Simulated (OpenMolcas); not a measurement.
# A workflow on CHBrF2 (bromodifluoromethane)

Wanted: the energy (HF/ANO-RCC-VDZ), then the energy (CASSCF(2,2)/ANO-RCC-VDZ), then a single-point energy (CASPT2(2,2)/ANO-RCC-VDZ) of CHBrF2 (bromodifluoromethane). 

Program for the calculation: OpenMolcas 26.06.

**Experimental background.**

NIST CCCBDB quotes, for the gas: dipole moment 1.5 D.

How close the calculation comes is told below.

### 1 The molecule

CHBrF2: 5 atoms, total charge 0, spin state singlet. SMILES: `FC(F)Br`. The coordinates come from a PBE0-D4/def2-TZVP relaxation.

Bond lengths: F1–C2 1.332 Å, C2–F3 1.332 Å, C2–Br4 1.938 Å, C2–H5 1.090 Å. Angles: F1–C2–F3 108.5°, F1–C2–Br4 109.7°, F3–C2–Br4 109.7°, F1–C2–H5 110.3°, F3–C2–H5 110.3°, Br4–C2–H5 108.2°.

### 2 A single-point energy at HF/ANO-RCC-VDZ (DKH2) (run 1)

Input file step1.input:

```
* CHBrF2 Hartree-Fock

&GATEWAY
  Coord
  5
  angstrom
  F        0.174340      -0.623850       1.201130
  C        0.141760       0.019230       0.034970
  F        0.707870      -0.753840      -0.890480
  Br      -1.695370       0.389750      -0.456680
  H        0.671400       0.968700       0.111060
  Basis=ANO-RCC-VDZ
  Group=NoSym

&SEWARD

&SCF
  PrOrbitals=1 1
```

Launch:

```bash
$ export MOLCAS_MEM=1860
$ pymolcas step1.input > step1.log
```

What it wrote:

```text
--- Start Module: gateway ---
[...]
--- Stop Module: gateway /rc=_RC_ALL_IS_WELL_ ---
--- Start Module: seward ---
[...]
      Basis functions           51
--- Stop Module: seward /rc=_RC_ALL_IS_WELL_ ---
[...]
--- Start Module: scf ---
[...]
       Convergence after  11 Iterations
[...]
::    Total SCF energy                              -2841.7990123962
[...]
      Total spin, S                                     0.0000000000
[...]
      Total electronic charge=   60.000000
      Total            charge=   -0.000000
[...]
      Dipole Moment (debye):
      Origin of the operator (angstrom)=   -0.8825    0.0446   -0.2279
                   X=  3.0908E-01               Y=  2.1676E+00               Z= -5.5818E-02           Total=  2.1903E+00
      Quadrupole Moment (debye*angstrom):
[...]
--- Stop Module: scf /rc=_RC_ALL_IS_WELL_ ---
[...]
```

Wall time 4.2 s (1 thread of Arm Neoverse V2, shared host); peak memory 0.41 GiB.

### 3 A single-point energy at CASSCF(2,2)/ANO-RCC-VDZ (DKH2) (run 2)

Input file step2.input:

```
* CHBrF2 CASSCF

&GATEWAY
 COORD
 5
 angstrom
 F        0.174340      -0.623850       1.201130
 C        0.141760       0.019230       0.034970
 F        0.707870      -0.753840      -0.890480
 Br      -1.695370       0.389750      -0.456680
 H        0.671400       0.968700       0.111060
 BASIS
 ANO-RCC-VDZ
 GROUP
 NoSym

&SEWARD

&RASSCF
 FILEORB
 $CurrDir/step1.ScfOrb
 SPIN
 1
 NACTEL
 2 0 0
 INACTIVE
 29
 RAS2
 2
 ORBLISTING
 Nothing
 ORBAPPEAR
 Compact
```

Launch:

```bash
$ export MOLCAS_MEM=1860
$ pymolcas step2.input > step2.log
```

What it wrote:

```text
--- Start Module: gateway ---
[...]
--- Stop Module: gateway /rc=_RC_ALL_IS_WELL_ ---
--- Start Module: seward ---
[...]
      Basis functions           51
--- Stop Module: seward /rc=_RC_ALL_IS_WELL_ ---
[...]
--- Start Module: rasscf ---
[...]
      Number of active orbitals                  2
[...]
      Spin quantum number                      0.0
[...]
      Active orbitals                            2
[...]
      Number of CSFs                             3
[...]
      Number of root(s) required                 1
[...]
      Convergence after 15 iterations
[...]
      printout of CI-coefficients larger than  0.05 for root  1
      energy=   -2841.820654
      conf/sym  11     Coeff  Weight
             1  20   0.98896 0.97805
             3  02  -0.14816 0.02195
      Natural orbitals and occupation numbers for root  1
      sym 1:   1.956095   0.043905
      ************************************************************************************************************************
      *                                                    Final results                                                     *
[...]
::    RASSCF root number  1 Total energy:  -2841.82065440
[...]
      Total electronic charge=   60.000000
      Total            charge=   -0.000000
[...]
      Dipole Moment (debye):
      Origin of the operator (angstrom)=   -0.8825    0.0446   -0.2279
                   X=  7.3214E-02               Y=  2.2441E+00               Z= -1.2074E-01           Total=  2.2486E+00
      Quadrupole Moment (debye*angstrom):
[...]
--- Stop Module: rasscf /rc=_RC_ALL_IS_WELL_ ---
[...]
```

It took 4.5 s on 1 thread of Arm Neoverse V2, shared host; peak memory 0.41 GiB.

### 4 A single-point energy at CASPT2(2,2)/ANO-RCC-VDZ (DKH2, ipea shift 0.25 Eh, pt2 variant SS) (run 3)

Input file step3.input:

```
>>> EXPORT MOLCAS_PRINT=2

&GATEWAY
  COORD
  5
  angstrom
  F        0.174340      -0.623850       1.201130
  C        0.141760       0.019230       0.034970
  F        0.707870      -0.753840      -0.890480
  Br      -1.695370       0.389750      -0.456680
  H        0.671400       0.968700       0.111060
  BASIS=ANO-RCC-VDZ
  GROUP=NoSym

&SEWARD

&RASSCF
  FILEORB=$CurrDir/step2.RasOrb
  SPIN=1
  NACTEL=2 0 0
  INACTIVE=29
  RAS2=2
  ORBLISTING=Nothing
  ORBAPPEAR=Compact

&CASPT2
  IMAGINARY=0.2
```

Launch:

```bash
$ export MOLCAS_MEM=1860
$ pymolcas step3.input > step3.log
```

What it wrote:

```text
--- Start Module: gateway ---
[...]
--- Stop Module: gateway /rc=_RC_ALL_IS_WELL_ ---
[...]
      Basis functions           51
[...]
--- Start Module: rasscf ---
[...]
      Number of active orbitals                  2
[...]
      Spin quantum number                      0.0
[...]
      Active orbitals                            2
[...]
      Number of CSFs                             3
[...]
      Number of root(s) required                 1
[...]
      Convergence after  4 iterations
[...]
      printout of CI-coefficients larger than  0.05 for root  1
      energy=   -2841.820654
      conf/sym  11     Coeff  Weight
             1  20   0.98896 0.97805
             3  02  -0.14816 0.02195
      Natural orbitals and occupation numbers for root  1
      sym 1:   1.956095   0.043905
      ************************************************************************************************************************
      *                                                    Final results                                                     *
[...]
::    RASSCF root number  1 Total energy:  -2841.82065440
[...]
      Total electronic charge=   60.000000
      Total            charge=   -0.000000
[...]
      Dipole Moment (debye):
      Origin of the operator (angstrom)=   -0.8825    0.0446   -0.2279
                   X=  7.3246E-02               Y=  2.2441E+00               Z= -1.2073E-01           Total=  2.2486E+00
      Quadrupole Moment (debye*angstrom):
[...]
--- Stop Module: rasscf /rc=_RC_ALL_IS_WELL_ ---
--- Start Module: caspt2 ---
[...]
      E2 (Variational):          -0.3316865824
      Total energy:           -2842.1523409782
[...]
      Reference weight:           0.90144
[...]
::    CASPT2 Root  1     Total energy:  -2842.15234098
[...]
--- Stop Module: caspt2 /rc=_RC_ALL_IS_WELL_ ---
[...]
```

Run time: 4.5 s. Hardware: 1 thread of Arm Neoverse V2, shared host; peak memory 0.41 GiB.

### 5 Summary of results

| quantity | value |
| --- | --- |
| run 1, HF/ANO-RCC-VDZ: total energy | -2841.79901 Eh |
| run 1, HF/ANO-RCC-VDZ: dipole moment | 2.19 D |
| run 1, HF/ANO-RCC-VDZ: HOMO energy | -12.41 eV |
| run 1, HF/ANO-RCC-VDZ: LUMO energy | 2.28 eV |
| run 1, HF/ANO-RCC-VDZ: HOMO–LUMO gap | 14.69 eV |
| run 2, CASSCF(2,2)/ANO-RCC-VDZ: total energy | -2841.82065 Eh |
| run 2, CASSCF(2,2)/ANO-RCC-VDZ: dipole moment (CASSCF density) | 2.25 D |
| run 3, CASPT2(2,2)/ANO-RCC-VDZ: total energy | -2842.15234 Eh |
| run 3, CASPT2(2,2)/ANO-RCC-VDZ: dipole moment (CASSCF density) | 2.25 D |

In words: At HF/ANO-RCC-VDZ: Experiment gives 1.50 D for the dipole moment (NIST CCCBDB), so the computed value is 0.69 D (46 %) too high. Mulliken charges (run 2, CASSCF(2,2)/ANO-RCC-VDZ) run from -0.31 on F1 to +0.39 on C2; they depend strongly on the basis.
